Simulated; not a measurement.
# BGeH₄ (doublet): B97M-V, PBE0 over a scan of the distance Ge1–B2, cc-pVDZ, part 2 of 3

Gaussian basis; cc-pVDZ, all electrons in the functionals.

### 13 PBE0, 1.616 Å

Contents of in.yaml:

```yaml
crystal:
  periodic: [false, false, false]
  atoms:
    - {symbol: Ge, position_ang: [0.000000, 0.000000, 0.229907]}
    - {symbol: B, position_ang: [0.000000, 0.000000, -1.386093]}
    - {symbol: H, position_ang: [0.000000, 1.255258, 1.114554]}
    - {symbol: H, position_ang: [0.000000, -1.255258, 1.114554]}
    - {symbol: H, position_ang: [0.000000, 1.042369, -1.965502]}
    - {symbol: H, position_ang: [0.000000, -1.042369, -1.965502]}
basis:
  gaussian: {orbitals: cc-pVDZ}
magnetization: {spin_polarized: true, initial_magnetization: 1}
hamiltonian: {xc: {name: PBE0}}
output: {forces: true, orbitals: {seedname: orbitals}}
```

On the command line:

```bash
$ dft run in.yaml --threads 1 --pin off --events-out ev --progress --plain --max-ram 2393MiB
```

Standard output:

```text
Functional definition: PBE0
  name "PBE0"
  cite "Adamo & Barone, J. Chem. Phys. 110, 6158 (1999) doi:10.1063/1.478522"
  cite "Perdew, Burke & Ernzerhof, Phys. Rev. Lett. 77, 3865 (1996) doi:10.1103/PhysRevLett.77.3865"
  parent pbe
  parameter a = 0.25
  parameter kappa = 0.804
  parameter beta = 0.06672455060314922
  exchange = (1 - a)*pbe_x(kappa = kappa, mu = beta*pi^2/3) + a*exact_x
  correlation = pbe_c(beta = beta)
630 factors; integrals over basis functions are off by at most 1.0e-3 eV
mean field evaluation 1: about -57244.3608 eV, gradient 1.9e1 eV
mean field evaluation 2: about -57244.5389 eV, gradient 1.8e1 eV
mean field evaluation 4: about -57246.7619 eV, gradient 8.9e-1 eV
mean field evaluation 8: about -57246.8204 eV, gradient 3.4e-2 eV
mean field evaluation 16: about -57246.8204 eV, gradient 6.2e-5 eV
mean field -57246.82041679 eV, -2103.7818470285 hartree, gradient 6.2e-5 eV, S^2 0.752895; 0 other end points of the search recorded, 0 dependent functions left out
the calculation of the forces begins
reference -57246.82044027 eV, -2103.7818478912 hartree; 21, 20 occupied and 40, 41 virtual orbitals, 630 factors
Total energy: -57246.82044027 eV, -2103.7818478912 hartree
Atom 0 at     0.000000     0.000000     0.229907 Å, force    -0.000000     0.000000    12.676094 eV/Å
Atom 1 at     0.000000     0.000000    -1.386093 Å, force     0.000000    -0.000000   -12.371662 eV/Å
Atom 2 at     0.000000     1.255258     1.114554 Å, force     0.000000     0.033063     0.265336 eV/Å
Atom 3 at     0.000000    -1.255258     1.114554 Å, force     0.000000    -0.033063     0.265336 eV/Å
Atom 4 at     0.000000     1.042369    -1.965502 Å, force    -0.000000     0.108331    -0.417552 eV/Å
Atom 5 at     0.000000    -1.042369    -1.965502 Å, force     0.000000    -0.108331    -0.417552 eV/Å
Dipole moment:    -0.000000    -0.000000     0.229429 e Å
```

Run time: 3.5 s. Hardware: 1 thread of Arm Neoverse V1, shared host.

From the report: ⟨S²⟩ of the determinant 0.753 (pure doublet: 0.75).

### 14 PBE0, 1.777 Å

Contents of in.yaml:

```yaml
crystal:
  periodic: [false, false, false]
  atoms:
    - {symbol: Ge, position_ang: [0.000000, 0.000000, 0.253513]}
    - {symbol: B, position_ang: [0.000000, 0.000000, -1.523487]}
    - {symbol: H, position_ang: [0.000000, 1.255258, 1.138160]}
    - {symbol: H, position_ang: [0.000000, -1.255258, 1.138160]}
    - {symbol: H, position_ang: [0.000000, 1.042369, -2.102896]}
    - {symbol: H, position_ang: [0.000000, -1.042369, -2.102896]}
basis:
  gaussian: {orbitals: cc-pVDZ}
magnetization: {spin_polarized: true, initial_magnetization: 1}
hamiltonian: {xc: {name: PBE0}}
output: {forces: true, orbitals: {seedname: orbitals}}
```

Launched as before.

Standard output:

```text
Functional definition: PBE0
  name "PBE0"
  cite "Adamo & Barone, J. Chem. Phys. 110, 6158 (1999) doi:10.1063/1.478522"
  cite "Perdew, Burke & Ernzerhof, Phys. Rev. Lett. 77, 3865 (1996) doi:10.1103/PhysRevLett.77.3865"
  parent pbe
  parameter a = 0.25
  parameter kappa = 0.804
  parameter beta = 0.06672455060314922
  exchange = (1 - a)*pbe_x(kappa = kappa, mu = beta*pi^2/3) + a*exact_x
  correlation = pbe_c(beta = beta)
630 factors; integrals over basis functions are off by at most 1.1e-3 eV
mean field evaluation 1: about -57245.9720 eV, gradient 1.7e1 eV
mean field evaluation 2: about -57245.9546 eV, gradient 1.7e1 eV
mean field evaluation 4: about -57248.1688 eV, gradient 8.5e-1 eV
mean field evaluation 8: about -57248.2287 eV, gradient 4.6e-2 eV
mean field evaluation 16: about -57248.2287 eV, gradient 8.7e-5 eV
mean field -57248.22874064 eV, -2103.8336019753 hartree, gradient 8.7e-5 eV, S^2 0.752958; 0 other end points of the search recorded, 0 dependent functions left out
the calculation of the forces begins
reference -57248.22876443 eV, -2103.8336028496 hartree; 21, 20 occupied and 40, 41 virtual orbitals, 630 factors
Total energy: -57248.22876443 eV, -2103.8336028496 hartree
Atom 0 at     0.000000     0.000000     0.253513 Å, force    -0.000000     0.000000     4.822520 eV/Å
Atom 1 at     0.000000     0.000000    -1.523487 Å, force     0.000000    -0.000000    -4.517161 eV/Å
Atom 2 at     0.000000     1.255258     1.138160 Å, force     0.000000     0.041223     0.137949 eV/Å
Atom 3 at     0.000000    -1.255258     1.138160 Å, force     0.000000    -0.041223     0.137949 eV/Å
Atom 4 at     0.000000     1.042369    -2.102896 Å, force    -0.000000     0.197281    -0.290629 eV/Å
Atom 5 at     0.000000    -1.042369    -2.102896 Å, force    -0.000000    -0.197281    -0.290629 eV/Å
Dipole moment:    -0.000000    -0.000000     0.231967 e Å
```

Run time: 3.5 s. Hardware: 1 thread of Arm Neoverse V1, shared host.

From the report: ⟨S²⟩ of the determinant 0.753 (pure doublet: 0.75).

The fields below are evaluated on a grid from the run's orbitals.

Frontier orbitals at PBE0/cc-pVDZ (alpha spin), with the share of their density that lies nearest to each atom:

| orbital | energy (eV) | lies on |
| --- | --- | --- |
| HOMO-1 | -8.97 | B2 31 %; Ge1 18 %; 4 H atoms about 13 % each |
| HOMO | -6.71 | Ge1 44 %; B2 33 %; H3, H4 about 6 % each |
| LUMO | -0.94 | B2 36 %; Ge1 23 %; 4 H atoms about 10 % each |

ELF in a plane through or near 6 of the atoms.

Ten even steps from '0' (0.00) to '9' (1.00):
```
0000000000000000000000000000
0000000000000000000000000000
0000000000000000000000000000
0000000111000000157774100000
0000036898710000499999840000
0000389999940002699999971000
0000699999961012799999981000
0000699999974333489999971000
0000268999756632225898520000
0000013562536726562332100000
0000024663637725552342100000
0000269999967631214898520000
0000699999974333489999971000
0000699999961012799999981000
0000389999940002699999971000
0000036898710000499999840000
0000000121000000157764200000
0000000000000000000000000000
0000000000000000000000000000
0000000000000000000000000000
```
The map spans 8.5 Å across and 7.7 Å up, centred on the molecule. Atoms in the plane (x, y in Å): Ge1 (0.8, 0.0), B2 (-1.0, 0.0), H3 (1.7, 1.3), H4 (1.7, -1.3), H5 (-1.6, 1.0), H6 (-1.6, -1.0).

On the surface of density 0.002 e/bohr³ the electrostatic potential runs from -0.52 to 1.27 V.

The spin density lies nearest to Ge1 44 %; B2 32 %; H3, H4 about 7 % each.

### 15 PBE0, 1.974 Å

Contents of in.yaml:

```yaml
crystal:
  periodic: [false, false, false]
  atoms:
    - {symbol: Ge, position_ang: [0.000000, 0.000000, 0.282333]}
    - {symbol: B, position_ang: [0.000000, 0.000000, -1.691224]}
    - {symbol: H, position_ang: [0.000000, 1.255258, 1.166980]}
    - {symbol: H, position_ang: [0.000000, -1.255258, 1.166980]}
    - {symbol: H, position_ang: [0.000000, 1.042369, -2.270633]}
    - {symbol: H, position_ang: [0.000000, -1.042369, -2.270633]}
basis:
  gaussian: {orbitals: cc-pVDZ}
magnetization: {spin_polarized: true, initial_magnetization: 1}
hamiltonian: {xc: {name: PBE0}}
output: {orbitals: {seedname: orbitals}}
```

The command is unchanged.

Standard output (excerpt; [...] marks lines left out):

```text
Functional definition: PBE0
  name "PBE0"
  cite "Adamo & Barone, J. Chem. Phys. 110, 6158 (1999) doi:10.1063/1.478522"
  cite "Perdew, Burke & Ernzerhof, Phys. Rev. Lett. 77, 3865 (1996) doi:10.1103/PhysRevLett.77.3865"
  parent pbe
[...]
630 factors; integrals over basis functions are off by at most 1.1e-3 eV
[...]
mean field -57248.67306133 eV, -2103.8499304595 hartree, gradient 2.1e-5 eV, S^2 0.753120; 0 other end points of the search recorded, 0 dependent functions left out
reference -57248.67308567 eV, -2103.8499313541 hartree; 21, 20 occupied and 40, 41 virtual orbitals, 630 factors
Total energy: -57248.67308567 eV, -2103.8499313541 hartree
```

Wall time 2.8 s (1 thread of Arm Neoverse V1, shared host).

From the report: ⟨S²⟩ of the determinant 0.753 (pure doublet: 0.75).

### 16 PBE0, 2.130 Å

Contents of in.yaml:

```yaml
crystal:
  periodic: [false, false, false]
  atoms:
    - {symbol: Ge, position_ang: [0.000000, 0.000000, 0.305271]}
    - {symbol: B, position_ang: [0.000000, 0.000000, -1.824729]}
    - {symbol: H, position_ang: [0.000000, 1.255258, 1.189918]}
    - {symbol: H, position_ang: [0.000000, -1.255258, 1.189918]}
    - {symbol: H, position_ang: [0.000000, 1.042369, -2.404138]}
    - {symbol: H, position_ang: [0.000000, -1.042369, -2.404138]}
basis:
  gaussian: {orbitals: cc-pVDZ}
magnetization: {spin_polarized: true, initial_magnetization: 1}
hamiltonian: {xc: {name: PBE0}}
output: {forces: true, orbitals: {seedname: orbitals}}
```

Launched as before.

Standard output:

```text
Functional definition: PBE0
  name "PBE0"
  cite "Adamo & Barone, J. Chem. Phys. 110, 6158 (1999) doi:10.1063/1.478522"
  cite "Perdew, Burke & Ernzerhof, Phys. Rev. Lett. 77, 3865 (1996) doi:10.1103/PhysRevLett.77.3865"
  parent pbe
  parameter a = 0.25
  parameter kappa = 0.804
  parameter beta = 0.06672455060314922
  exchange = (1 - a)*pbe_x(kappa = kappa, mu = beta*pi^2/3) + a*exact_x
  correlation = pbe_c(beta = beta)
630 factors; integrals over basis functions are off by at most 1.1e-3 eV
mean field evaluation 1: about -57246.4210 eV, gradient 1.5e1 eV
mean field evaluation 2: about -57245.8352 eV, gradient 1.7e1 eV
mean field evaluation 4: about -57248.4587 eV, gradient 5.2e-1 eV
mean field evaluation 8: about -57248.5154 eV, gradient 2.7e-2 eV
mean field evaluation 16: about -57248.5154 eV, gradient 3.5e-5 eV
mean field -57248.51537305 eV, -2103.8441355221 hartree, gradient 3.5e-5 eV, S^2 0.753326; 0 other end points of the search recorded, 0 dependent functions left out
the calculation of the forces begins
reference -57248.51539789 eV, -2103.8441364351 hartree; 21, 20 occupied and 40, 41 virtual orbitals, 630 factors
Total energy: -57248.51539789 eV, -2103.8441364351 hartree
Atom 0 at     0.000000     0.000000     0.305271 Å, force     0.000000     0.000000    -1.854732 eV/Å
Atom 1 at     0.000000     0.000000    -1.824729 Å, force     0.000000    -0.000000     1.915578 eV/Å
Atom 2 at     0.000000     1.255258     1.189918 Å, force     0.000000     0.091474    -0.004994 eV/Å
Atom 3 at     0.000000    -1.255258     1.189918 Å, force     0.000000    -0.091474    -0.004994 eV/Å
Atom 4 at     0.000000     1.042369    -2.404138 Å, force    -0.000000     0.313195    -0.025429 eV/Å
Atom 5 at     0.000000    -1.042369    -2.404138 Å, force    -0.000000    -0.313195    -0.025429 eV/Å
Dipole moment:    -0.000000     0.000000     0.146392 e Å
```

Run time: 3.4 s. Hardware: 1 thread of Arm Neoverse V1, shared host.

From the report: ⟨S²⟩ of the determinant 0.753 (pure doublet: 0.75).

From 1.974 Å: +3.6 kcal/mol.

### 17 PBE0, 2.450 Å

Contents of in.yaml:

```yaml
crystal:
  periodic: [false, false, false]
  atoms:
    - {symbol: Ge, position_ang: [0.000000, 0.000000, 0.352190]}
    - {symbol: B, position_ang: [0.000000, 0.000000, -2.097810]}
    - {symbol: H, position_ang: [0.000000, 1.255258, 1.236837]}
    - {symbol: H, position_ang: [0.000000, -1.255258, 1.236837]}
    - {symbol: H, position_ang: [0.000000, 1.042369, -2.677219]}
    - {symbol: H, position_ang: [0.000000, -1.042369, -2.677219]}
basis:
  gaussian: {orbitals: cc-pVDZ}
magnetization: {spin_polarized: true, initial_magnetization: 1}
hamiltonian: {xc: {name: PBE0}}
output: {orbitals: {seedname: orbitals}}
```

Same command.

Standard output (excerpt; [...] marks lines left out):

```text
Functional definition: PBE0
  name "PBE0"
  cite "Adamo & Barone, J. Chem. Phys. 110, 6158 (1999) doi:10.1063/1.478522"
  cite "Perdew, Burke & Ernzerhof, Phys. Rev. Lett. 77, 3865 (1996) doi:10.1103/PhysRevLett.77.3865"
  parent pbe
[...]
632 factors; integrals over basis functions are off by at most 1.2e-3 eV
[...]
mean field -57247.64529335 eV, -2103.8121606830 hartree, gradient 5.0e-5 eV, S^2 0.754222; 0 other end points of the search recorded, 0 dependent functions left out
reference -57247.64531930 eV, -2103.8121616367 hartree; 21, 20 occupied and 40, 41 virtual orbitals, 632 factors
Total energy: -57247.64531930 eV, -2103.8121616367 hartree
```

It took 3 s on 1 thread of Arm Neoverse V1, shared host.

From the report: ⟨S²⟩ of the determinant 0.754 (pure doublet: 0.75).

From 1.974 Å: +23.7 kcal/mol.

### 18 PBE0, 2.779 Å

Contents of in.yaml:

```yaml
crystal:
  periodic: [false, false, false]
  atoms:
    - {symbol: Ge, position_ang: [0.000000, 0.000000, 0.400428]}
    - {symbol: B, position_ang: [0.000000, 0.000000, -2.378572]}
    - {symbol: H, position_ang: [0.000000, 1.255258, 1.285075]}
    - {symbol: H, position_ang: [0.000000, -1.255258, 1.285075]}
    - {symbol: H, position_ang: [0.000000, 1.042369, -2.957981]}
    - {symbol: H, position_ang: [0.000000, -1.042369, -2.957981]}
basis:
  gaussian: {orbitals: cc-pVDZ}
magnetization: {spin_polarized: true, initial_magnetization: 1}
hamiltonian: {xc: {name: PBE0}}
output: {forces: true, orbitals: {seedname: orbitals}}
```

Same command.

Standard output:

```text
Functional definition: PBE0
  name "PBE0"
  cite "Adamo & Barone, J. Chem. Phys. 110, 6158 (1999) doi:10.1063/1.478522"
  cite "Perdew, Burke & Ernzerhof, Phys. Rev. Lett. 77, 3865 (1996) doi:10.1103/PhysRevLett.77.3865"
  parent pbe
  parameter a = 0.25
  parameter kappa = 0.804
  parameter beta = 0.06672455060314922
  exchange = (1 - a)*pbe_x(kappa = kappa, mu = beta*pi^2/3) + a*exact_x
  correlation = pbe_c(beta = beta)
632 factors; integrals over basis functions are off by at most 1.2e-3 eV
mean field evaluation 1: about -57244.5650 eV, gradient 1.4e1 eV
mean field evaluation 2: about -57242.5847 eV, gradient 1.9e1 eV
mean field evaluation 4: about -57246.5071 eV, gradient 9.3e-1 eV
mean field evaluation 8: about -57246.5862 eV, gradient 3.3e-1 eV
mean field evaluation 16: about -57246.5911 eV, gradient 1.2e-3 eV
mean field -57246.59107319 eV, -2103.7734188067 hartree, gradient 4.8e-5 eV, S^2 0.758650; 2 other end points of the search recorded, 0 dependent functions left out
the calculation of the forces begins
reference -57246.59110043 eV, -2103.7734198077 hartree; 21, 20 occupied and 40, 41 virtual orbitals, 632 factors
Total energy: -57246.59110043 eV, -2103.7734198077 hartree
Atom 0 at     0.000000     0.000000     0.400428 Å, force     0.000000    -0.000000    -2.965737 eV/Å
Atom 1 at     0.000000     0.000000    -2.378572 Å, force    -0.000000     0.000000     2.447163 eV/Å
Atom 2 at     0.000000     1.255258     1.285075 Å, force     0.000000     0.217088    -0.067452 eV/Å
Atom 3 at     0.000000    -1.255258     1.285075 Å, force    -0.000000    -0.217088    -0.067452 eV/Å
Atom 4 at     0.000000     1.042369    -2.957981 Å, force    -0.000000     0.447740     0.326739 eV/Å
Atom 5 at     0.000000    -1.042369    -2.957981 Å, force    -0.000000    -0.447740     0.326739 eV/Å
Dipole moment:    -0.000000    -0.000000    -0.169295 e Å
```

It took 4.3 s on 1 thread of Arm Neoverse V1, shared host.

From the report: ⟨S²⟩ of the determinant 0.759 (pure doublet: 0.75).

From 1.974 Å: +48.0 kcal/mol.

### 19 PBE0, 3.146 Å

Contents of in.yaml:

```yaml
crystal:
  periodic: [false, false, false]
  atoms:
    - {symbol: Ge, position_ang: [0.000000, 0.000000, 0.454239]}
    - {symbol: B, position_ang: [0.000000, 0.000000, -2.691761]}
    - {symbol: H, position_ang: [0.000000, 1.255258, 1.338886]}
    - {symbol: H, position_ang: [0.000000, -1.255258, 1.338886]}
    - {symbol: H, position_ang: [0.000000, 1.042369, -3.271170]}
    - {symbol: H, position_ang: [0.000000, -1.042369, -3.271170]}
basis:
  gaussian: {orbitals: cc-pVDZ}
magnetization: {spin_polarized: true, initial_magnetization: 1}
hamiltonian: {xc: {name: PBE0}}
output: {orbitals: {seedname: orbitals}}
```

The command is unchanged.

Standard output (excerpt; [...] marks lines left out):

```text
Functional definition: PBE0
  name "PBE0"
  cite "Adamo & Barone, J. Chem. Phys. 110, 6158 (1999) doi:10.1063/1.478522"
  cite "Perdew, Burke & Ernzerhof, Phys. Rev. Lett. 77, 3865 (1996) doi:10.1103/PhysRevLett.77.3865"
  parent pbe
[...]
632 factors; integrals over basis functions are off by at most 1.2e-3 eV
[...]
mean field -57245.56825675 eV, -2103.7358309957 hartree, gradient 4.1e-5 eV, S^2 0.874713; 3 other end points of the search recorded, 0 dependent functions left out
reference -57245.56828546 eV, -2103.7358320508 hartree; 21, 20 occupied and 40, 41 virtual orbitals, 632 factors
Total energy: -57245.56828546 eV, -2103.7358320508 hartree
```

Wall time 4.9 s (1 thread of Arm Neoverse V1, shared host).

From the report: ⟨S²⟩ of the determinant 0.875 (pure doublet: 0.75).

From 1.974 Å: +71.6 kcal/mol.

(Part 2 of 3 ends here.)
